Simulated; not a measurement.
# Ge2HF (singlet): one geometry, many settings at a displaced geometry (v1), part 2 of 2

Gaussian basis; the settings change from run to run. The steps go on from the part before.

## 6. BCCD(T) on RHF/def2-SVP

in.yaml

```yaml
crystal:
  periodic: [false, false, false]
  atoms:
    - {symbol: F, position_ang: [-0.020008, -1.282350, 1.628536]}
    - {symbol: Ge, position_ang: [-0.020841, 0.401048, 1.130810]}
    - {symbol: Ge, position_ang: [0.027123, -0.085469, -1.531869]}
    - {symbol: H, position_ang: [-0.075654, 1.427581, -1.792408]}
basis:
  gaussian: {orbitals: def2-SVP}
magnetization: {spin_polarized: false}
correlation: {method: bccd_t, electrons: outside_noble_gas, diis_vectors: 2}
accuracy: high
```

Command:

```
> dft run in.yaml --threads 1 --pin off --events-out ev --progress --plain --max-ram 2393MiB
```

Standard output:

```text
Functional definition: HF
  name "HF"
  cite "Fock, Z. Phys. 61, 126 (1930) doi:10.1007/BF01340294"
  parent pbe
  exchange = exact_x
  correlation = 0
1554 factors; integrals over basis functions are off by at most 1.2e-8 eV
mean field evaluation 1: about -115649.6693 eV, gradient 2.8e1 eV
mean field evaluation 2: about -115649.6972 eV, gradient 2.8e1 eV
mean field evaluation 4: about -115651.3784 eV, gradient 1.8e0 eV
mean field evaluation 8: about -115651.4073 eV, gradient 2.0e-1 eV
mean field evaluation 16: about -115649.6695 eV, gradient 2.8e1 eV
mean field evaluation 32: about -115649.1742 eV, gradient 9.6e0 eV
mean field evaluation 64: about -115649.6833 eV, gradient 1.0e-3 eV
mean field evaluation 96: about -115649.6800 eV, gradient 7.8e-1 eV
mean field -115651.40777022 eV, -4250.1108442158 hartree, gradient 6.9e-8 eV, S^2 0.000000; 4 other end points of the search recorded, 0 dependent functions left out; unrestricted orbitals would lower it
determinant -115651.40777022 eV, -4250.1108442158 hartree, with singles and doubles -115661.37917259 eV, -4250.4772864941 hartree
determinant -115649.68328214 eV, -4250.0474704477 hartree, with singles and doubles -115660.38832527 eV, -4250.4408735267 hartree
29 core orbitals not correlated: weight in the atoms' cores, before any rotation towards them, 0.963 or more for the frozen orbitals, at most 0.043 for the correlated occupied ones
reference -115651.40777022 eV, -4250.1108442158 hartree; 8, 8 occupied and 46, 46 virtual orbitals, 1554 factors
second order -9.03169172 eV of doubles, -0.00000000 eV of singles
cycle   1  -9.94076362 eV  change    3.1e-2 eV  update   1.3e-2
cycle   2  -9.93998990 eV  change    7.7e-4 eV  update   4.4e-3
cycle   3  -9.94184227 eV  change   -1.9e-3 eV  update   2.0e-3
cycle   4  -9.93958240 eV  change    2.3e-3 eV  update   1.1e-3
cycle   5  -9.94088269 eV  change   -1.3e-3 eV  update   8.4e-4
cycle   6  -9.94103393 eV  change   -1.5e-4 eV  update   5.2e-4
cycle   7  -9.94104335 eV  change   -9.4e-6 eV  update   2.8e-4
cycle   8  -9.94112033 eV  change   -7.7e-5 eV  update   1.6e-4
cycle   9  -9.94112915 eV  change   -8.8e-6 eV  update   1.1e-4
cycle  10  -9.94110633 eV  change    2.3e-5 eV  update   9.5e-5
cycle  11  -9.94110824 eV  change   -1.9e-6 eV  update   8.4e-5
cycle  12  -9.94107205 eV  change    3.6e-5 eV  update   7.1e-5
cycle  13  -9.94106884 eV  change    3.2e-6 eV  update   5.5e-5
cycle  14  -9.94105721 eV  change    1.2e-5 eV  update   3.7e-5
cycle  15  -9.94106582 eV  change   -8.6e-6 eV  update   2.4e-5
cycle  16  -9.94106534 eV  change    4.8e-7 eV  update   1.5e-5
cycle  17  -9.94106884 eV  change   -3.5e-6 eV  update   1.1e-5
cycle  18  -9.94107022 eV  change   -1.4e-6 eV  update   8.6e-6
cycle  19  -9.94107069 eV  change   -4.7e-7 eV  update   7.5e-6
cycle  20  -9.94107117 eV  change   -4.8e-7 eV  update   6.9e-6
cycle  21  -9.94107156 eV  change   -3.9e-7 eV  update   6.2e-6
cycle  22  -9.94107102 eV  change    5.4e-7 eV  update   5.4e-6
cycle  23  -9.94107060 eV  change    4.1e-7 eV  update   4.7e-6
cycle  24  -9.94106995 eV  change    6.6e-7 eV  update   3.5e-6
cycle  25  -9.94106976 eV  change    1.9e-7 eV  update   2.7e-6
cycle  26  -9.94106960 eV  change    1.6e-7 eV  update   2.1e-6
cycle  27  -9.94106977 eV  change   -1.7e-7 eV  update   1.5e-6
cycle  28  -9.94106989 eV  change   -1.2e-7 eV  update   1.2e-6
cycle  29  -9.94107022 eV  change   -3.3e-7 eV  update   1.0e-6
cycle  30  -9.94107040 eV  change   -1.8e-7 eV  update   8.4e-7
cycle  31  -9.94107058 eV  change   -1.8e-7 eV  update   7.5e-7
cycle  32  -9.94107064 eV  change   -6.0e-8 eV  update   6.7e-7
cycle  33  -9.94107080 eV  change   -1.5e-7 eV  update   5.9e-7
cycle  34  -9.94107090 eV  change   -1.1e-7 eV  update   5.3e-7
cycle  35  -9.94107066 eV  change    2.4e-7 eV  update   4.7e-7
cycle  36  -9.94107075 eV  change   -9.1e-8 eV  update   3.4e-7
cycle  37  -9.94107070 eV  change    4.8e-8 eV  update   2.1e-7
cycle  38  -9.94107078 eV  change   -7.2e-8 eV  update   1.7e-7
cycle  39  -9.94107078 eV  change   -7.4e-9 eV  update   1.2e-7
cycle  40  -9.94107075 eV  change    3.5e-8 eV  update   1.2e-7
cycle  41  -9.94107121 eV  change   -4.6e-7 eV  update   1.6e-7
cycle  42  -9.94107122 eV  change   -1.1e-8 eV  update   6.9e-8
cycle  43  -9.94107125 eV  change   -3.6e-8 eV  update   4.9e-8
cycle  44  -9.94107125 eV  change    6.4e-9 eV  update   4.2e-8
cycle  45  -9.94107126 eV  change   -1.1e-8 eV  update   3.7e-8
cycle  46  -9.94107125 eV  change    6.3e-9 eV  update   2.8e-8
cycle  47  -9.94107125 eV  change   -1.3e-9 eV  update   1.8e-8
cycle  48  -9.94107125 eV  change    4.4e-9 eV  update   9.7e-9
cycle  49  -9.94107125 eV  change    1.5e-9 eV  update   5.2e-9
cycle  50  -9.94107125 eV  change   6.0e-10 eV  update   3.3e-9
cycle  51  -9.94107125 eV  change   9.9e-10 eV  update   2.5e-9
cycle  52  -9.94107125 eV  change   1.9e-12 eV  update   2.1e-9
cycle  53  -9.94107124 eV  change   6.0e-10 eV  update   1.9e-9
perturbative correction -0.28684447 eV, -0.0105413399 hartree
Total energy: -115661.63568593 eV, -4250.4867131856 hartree
```

Run time: 16 s. Hardware: 1 thread of Arm Neoverse V2, shared host; peak memory 0.25 GiB.

From the report: correlation -10.2279 eV; largest double amplitude 0.10.

## 7. BCCD(T) on RHF/6-31G*

in.yaml: that of step 6 with these lines changed.

```diff
@@ -8,5 +8,5 @@
 basis:
-  gaussian: {orbitals: def2-SVP}
+  gaussian: {orbitals: "6-31G*"}
 magnetization: {spin_polarized: false}
-correlation: {method: bccd_t, electrons: outside_noble_gas, diis_vectors: 2}
-accuracy: high
+correlation: {method: bccd_t, electrons: outside_noble_gas}
+scf: {lower_state_search: off}
```

Launched as before.

Standard output:

```text
Functional definition: HF
  name "HF"
  cite "Fock, Z. Phys. 61, 126 (1930) doi:10.1007/BF01340294"
  parent pbe
  exchange = exact_x
  correlation = 0
these checks for a lower state are left out or cut short: stability, starts, cluster_reference, orbital_swaps, neighbouring_geometries, increment
777 factors; integrals over basis functions are off by at most 1.0e-3 eV
mean field evaluation 1: about -115650.6744 eV, gradient 2.8e1 eV
mean field evaluation 2: about -115650.6859 eV, gradient 2.8e1 eV
mean field evaluation 4: about -115652.3600 eV, gradient 1.9e0 eV
mean field evaluation 8: about -115652.3893 eV, gradient 2.2e-3 eV
mean field -115652.38927338 eV, -4250.1469137917 hartree, gradient 1.2e-6 eV, S^2 0.000000; 0 other end points of the search recorded, 0 dependent functions left out
29 core orbitals not correlated: weight in the atoms' cores, before any rotation towards them, 0.952 or more for the frozen orbitals, at most 0.056 for the correlated occupied ones
reference -115652.38927338 eV, -4250.1469137917 hartree; 8, 8 occupied and 50, 50 virtual orbitals, 777 factors
second order -8.42837259 eV of doubles, -0.00000000 eV of singles
cycle   1  -8.79353779 eV  change   -3.7e-1 eV  update   1.1e-1
cycle   2  -9.14354777 eV  change   -3.5e-1 eV  update   5.0e-2
cycle   3  -9.28926208 eV  change   -1.5e-1 eV  update   3.1e-2
cycle   4  -9.27379117 eV  change    1.5e-2 eV  update   8.3e-3
cycle   5  -9.27258859 eV  change    1.2e-3 eV  update   4.2e-3
cycle   6  -9.27418529 eV  change   -1.6e-3 eV  update   2.3e-3
cycle   7  -9.27361855 eV  change    5.7e-4 eV  update   1.5e-3
cycle   8  -9.27335447 eV  change    2.6e-4 eV  update   8.6e-4
cycle   9  -9.27398072 eV  change   -6.3e-4 eV  update   4.6e-4
cycle  10  -9.27420131 eV  change   -2.2e-4 eV  update   2.3e-4
cycle  11  -9.27419338 eV  change    7.9e-6 eV  update   1.4e-4
cycle  12  -9.27424764 eV  change   -5.4e-5 eV  update   1.1e-4
cycle  13  -9.27421310 eV  change    3.5e-5 eV  update   8.9e-5
cycle  14  -9.27425495 eV  change   -4.2e-5 eV  update   7.8e-5
cycle  15  -9.27426874 eV  change   -1.4e-5 eV  update   5.8e-5
cycle  16  -9.27426733 eV  change    1.4e-6 eV  update   3.0e-5
cycle  17  -9.27425872 eV  change    8.6e-6 eV  update   1.3e-5
cycle  18  -9.27424916 eV  change    9.6e-6 eV  update   7.3e-6
perturbative correction -0.29423226 eV, -0.0108128360 hartree
Total energy: -115661.95775480 eV, -4250.4985489982 hartree
Checks for a lower state left out: stability, starts, cluster_reference, orbital_swaps, neighbouring_geometries, increment
```

Wall time 3.4 s (1 thread of Arm Neoverse V2, shared host).

From the report: correlation -9.5685 eV; largest double amplitude 0.09.

## 8. MP2 on UHF/cc-pVDZ

in.yaml: that of step 7 with these lines changed.

```diff
@@ -8,5 +8,5 @@
 basis:
-  gaussian: {orbitals: "6-31G*"}
-magnetization: {spin_polarized: false}
-correlation: {method: bccd_t, electrons: outside_noble_gas}
-scf: {lower_state_search: off}
+  gaussian: {orbitals: cc-pVDZ}
+magnetization: {spin_polarized: true, initial_magnetization: 0}
+correlation: {method: mp2, electrons: outside_noble_gas}
+output: {forces: true}
```

Same command.

Standard output:

```text
Functional definition: HF
  name "HF"
  cite "Fock, Z. Phys. 61, 126 (1930) doi:10.1007/BF01340294"
  parent pbe
  exchange = exact_x
  correlation = 0
831 factors; integrals over basis functions are off by at most 1.2e-3 eV
mean field evaluation 1: about -115664.6743 eV, gradient 2.0e1 eV
mean field evaluation 2: about -115664.6805 eV, gradient 2.0e1 eV
mean field evaluation 4: about -115666.3526 eV, gradient 1.2e0 eV
mean field evaluation 8: about -115666.3796 eV, gradient 1.2e-2 eV
mean field evaluation 16: about -115666.3961 eV, gradient 2.4e-1 eV
mean field evaluation 32: about -115665.6126 eV, gradient 4.6e-1 eV
mean field evaluation 64: about -115666.7863 eV, gradient 1.1e0 eV
mean field -115666.82705495 eV, -4250.6774924779 hartree, gradient 1.1e-6 eV, S^2 1.015032; 8 other end points of the search recorded, 0 dependent functions left out
29 core orbitals not correlated: weight in the atoms' cores, before any rotation towards them, 0.958 or more for the frozen orbitals, at most 0.044 for the correlated occupied ones
reference -115666.82705495 eV, -4250.6774924779 hartree; 8, 8 occupied and 36, 36 virtual orbitals, 831 factors
second order -8.61124025 eV of doubles, -0.00000000 eV of singles
the calculation of the forces begins
Total energy: -115675.43829519 eV, -4250.9939497201 hartree
Atom 0 at    -0.020008    -1.282350     1.628536 Å, force     0.002043    -0.517542     0.339323 eV/Å
Atom 1 at    -0.020841     0.401048     1.130810 Å, force     0.012806     0.230397    -0.875291 eV/Å
Atom 2 at     0.027123    -0.085469    -1.531869 Å, force     0.039352    -0.603759     0.815077 eV/Å
Atom 3 at    -0.075654     1.427581    -1.792408 Å, force    -0.054200     0.890903    -0.279109 eV/Å
Dipole moment:    -0.002222     0.352187    -0.006362 e Å
```

It took 14 s on 1 thread of Arm Neoverse V2, shared host.

From the report: ⟨S²⟩ of the determinant 1.015 (pure singlet: 0.00). The determinant of MP2 (⟨S²⟩ 1.02) is far from a pure spin state, so its energy mixes those of several spin states; that is harmless only where they are near-degenerate.

## 9. CCSD(T) on RHF/cc-pVDZ

in.yaml: that of step 8 with these lines changed.

```diff
@@ -9,4 +9,3 @@
   gaussian: {orbitals: cc-pVDZ}
-magnetization: {spin_polarized: true, initial_magnetization: 0}
-correlation: {method: mp2, electrons: outside_noble_gas}
-output: {forces: true}
+magnetization: {spin_polarized: false}
+correlation: {method: ccsd_t, electrons: valence}
```

Launched as before.

Standard output:

```text
Functional definition: HF
  name "HF"
  cite "Fock, Z. Phys. 61, 126 (1930) doi:10.1007/BF01340294"
  parent pbe
  exchange = exact_x
  correlation = 0
831 factors; integrals over basis functions are off by at most 1.2e-3 eV
mean field evaluation 1: about -115664.6743 eV, gradient 2.8e1 eV
mean field evaluation 2: about -115664.6805 eV, gradient 2.8e1 eV
mean field evaluation 4: about -115666.3528 eV, gradient 1.7e0 eV
mean field evaluation 8: about -115666.3794 eV, gradient 4.9e-2 eV
mean field evaluation 16: about -115666.3692 eV, gradient 4.6e-1 eV
mean field evaluation 32: about -115648.6680 eV, gradient 1.4e1 eV
mean field evaluation 64: about -115658.5649 eV, gradient 1.5e-1 eV
mean field -115666.37956980 eV, -4250.6610477021 hartree, gradient 1.6e-6 eV, S^2 0.000000; 4 other end points of the search recorded, 0 dependent functions left out; unrestricted orbitals would lower it
mean field evaluation 96: about -115666.7605 eV, gradient 1.4e0 eV
determinant -115666.37956980 eV, -4250.6610477021 hartree, with singles and doubles -115677.24424541 eV, -4251.0603171664 hartree
determinant -115664.67716888 eV, -4250.5984856222 hartree, with singles and doubles -115676.25508701 eV, -4251.0239662659 hartree
19 core orbitals not correlated: weight in the atoms' cores, before any rotation towards them, 1.000 or more for the frozen orbitals, at most 0.000 for the correlated occupied ones
reference -115666.37956980 eV, -4250.6610477021 hartree; 18, 18 occupied and 36, 36 virtual orbitals, 831 factors
second order -9.94017586 eV of doubles, -0.00000000 eV of singles
cycle   1  -10.86584251 eV  change   -1.2e-3 eV  update   2.1e-3
cycle   2  -10.86557499 eV  change    2.7e-4 eV  update   1.7e-3
cycle   3  -10.86516015 eV  change    4.1e-4 eV  update   1.2e-3
cycle   4  -10.86561916 eV  change   -4.6e-4 eV  update   4.6e-4
cycle   5  -10.86624540 eV  change   -6.3e-4 eV  update   2.9e-4
cycle   6  -10.86630136 eV  change   -5.6e-5 eV  update   1.6e-4
cycle   7  -10.86622649 eV  change    7.5e-5 eV  update   1.3e-4
cycle   8  -10.86611756 eV  change    1.1e-4 eV  update   1.1e-4
cycle   9  -10.86601375 eV  change    1.0e-4 eV  update   9.5e-5
cycle  10  -10.86612469 eV  change   -1.1e-4 eV  update   6.7e-5
cycle  11  -10.86619092 eV  change   -6.6e-5 eV  update   3.1e-5
cycle  12  -10.86617263 eV  change    1.8e-5 eV  update   1.1e-5
perturbative correction -0.30512219 eV, -0.0112130335 hartree
Total energy: -115677.55086461 eV, -4251.0715852142 hartree
```

Wall time 9.5 s (1 thread of Arm Neoverse V2, shared host).

From the report: correlation -11.1713 eV; T1 0.013; largest double amplitude 0.10.

## 10. All runs side by side

```tsv
level	correlated	functions	energy (eV)	time
HF/cc-pVDZ		73	-115666.3796	2.5 s
HF/cc-pVDZ		73	-115666.3796	1.9 s
BCCD/cc-pVDZ (on PBE orbitals)	valence	73	-115677.1563	12 s
CCSDTQ on RHF/STO-3G	outside noble gas	42	-114345.6267	6 s
BCCD(T) on RHF/def2-SVP	outside noble gas	83	-115661.6357	16 s
BCCD(T) on RHF/6-31G*	outside noble gas	87	-115661.9578	3.4 s
MP2 on UHF/cc-pVDZ	outside noble gas	73	-115675.4383	14 s
CCSD(T) on RHF/cc-pVDZ	valence	73	-115677.5509	9.5 s
```

## 11. Results

What follows sums up all 2 parts.

| quantity | value |
| --- | --- |
| runs | 8 |
| quickest | HF/cc-pVDZ, 1.9 s |
| slowest | BCCD(T) on RHF/def2-SVP, 16 s |

What this shows: Total energies in different bases, with other cores or another treatment of relativity can't be set against each other. «valence» and «outside noble gas» are the program's key words; the logs give how many orbitals each freezes, and for Ga to Kr the 3d shell needn't follow the word's plain sense. BCCD(T) on RHF/def2-SVP took 9 times as long as HF/cc-pVDZ; the jobs differ in more than the method.
